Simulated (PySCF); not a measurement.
# di-propylamine (C₆H₁₅N): geometry, electronic excitations

Wanted: the electronic excitations of di-propylamine (C₆H₁₅N) (`CCCNCCC`), by calculation.

The runs use PySCF 2.14.0, with density-fitted response routines of our own; the level of theory stands in each step. All values are computed, except where a source is named. Atoms count from 0, in the outputs and in this text.

### Step 1. The molecule as given

22 atoms, charge 0, multiplicity 1; geometry from: GFN2-xTB.

Bonds of the start (Å): C0–C1 1.52, C1–C2 1.53, C2–N3 1.45, N3–C4 1.45, C4–C5 1.53, C5–C6 1.52, C0–H7 1.09, C0–H8 1.09, C0–H9 1.09, C1–H10 1.09, C1–H11 1.09, C2–H12 1.11, C2–H13 1.10, N3–H14 1.02, C4–H15 1.10, C4–H16 1.11, C5–H17 1.09, C5–H18 1.09, C6–H19 1.09, C6–H20 1.09, C6–H21 1.09.

### Step 2. Relaxing the molecule at PBE0-D3(BJ)/def2-SVP

Job settings and geometry (Å):

```
{"job": {"xc": "PBE0", "basis": "def2-SVP", "d3": "d3bj", "grid": 1, "kind": "geom"}, "charge": 0, "multiplicity": 1}
C      3.698117    -0.201002     0.544447
C      2.474404    -0.339615    -0.351815
C      1.182240    -0.065730     0.411302
N      0.039290    -0.126861    -0.478604
C     -1.226686     0.066011     0.201397
C     -2.388580    -0.072330    -0.777171
C     -3.726923     0.206538    -0.105668
H      3.644516    -0.902520     1.374575
H      3.759198     0.805296     0.952223
H      4.608387    -0.400070    -0.016055
H      2.540571     0.359201    -1.186960
H      2.437343    -1.349780    -0.767253
H      1.094773    -0.777063     1.255126
H      1.212873     0.943478     0.835317
H      0.031828    -1.025726    -0.954531
H     -1.220519     1.076042     0.624894
H     -1.364966    -0.643951     1.039594
H     -2.231721     0.621849    -1.603899
H     -2.389658    -1.084296    -1.190093
H     -3.748309     1.216774     0.296492
H     -4.542320     0.102497    -0.817453
H     -3.894268    -0.490042     0.713286
```

**Question.** This job is followed by: TDDFT PBE0/6-31+G*, vertical, gas phase, core orbitals frozen in the response. Predict these results of the whole session: point group; rotational constants (main isotopes); lowest singlet (PBE0/6-31+G*); brightest single state of those computed; lowest triplet.

As calculated:

```
                                quantity                        value
                             point group                           Cs
    rotational constants (main isotopes)        13.08, 0.77, 0.75 GHz
           lowest singlet (PBE0/6-31+G*)  5.61 eV (221 nm), f = 0.000
brightest single state of those computed  state 4, 6.34 eV, f = 0.063
                          lowest triplet                      5.41 eV
```

What this shows: Relaxing lowered the energy by 0.058 eV in 3 steps; the close pair that moved most is C0–H8, from 1.087 to 1.102 Å. The lowest singlet, at 5.61 eV, is HOMO→LUMO 0.91 and is dark; of the 10 states computed, the strongest absorption comes from state 4 at 6.34 eV. The lowest triplet lies 0.20 eV below the lowest singlet (triplets in Tamm-Dancoff, singlets in full TDDFT). States above −ε(HOMO) lie where TDDFT describes them poorly and they hang on the basis; the brightest is among them. The dipole moment, 0.84 D, compares with 1.07 D measured (one conformer here).

**Sources of the measured values.**

Muller, Mokrushina, Arlt, J. Chem. Eng. Data 57 (2012) 1231, supporting information reports: dipole moment (phase not stated) 1.07 D.

Wall time of the runs with 22 atoms in the input: TDDFT PBE0/6-31+G*, 22 s; PBE0-D3(BJ)/def2-SVP geometry optimisation, 44 s. They ran on one thread (processor not recorded). The times give a sense of scale, and aren't a controlled comparison.
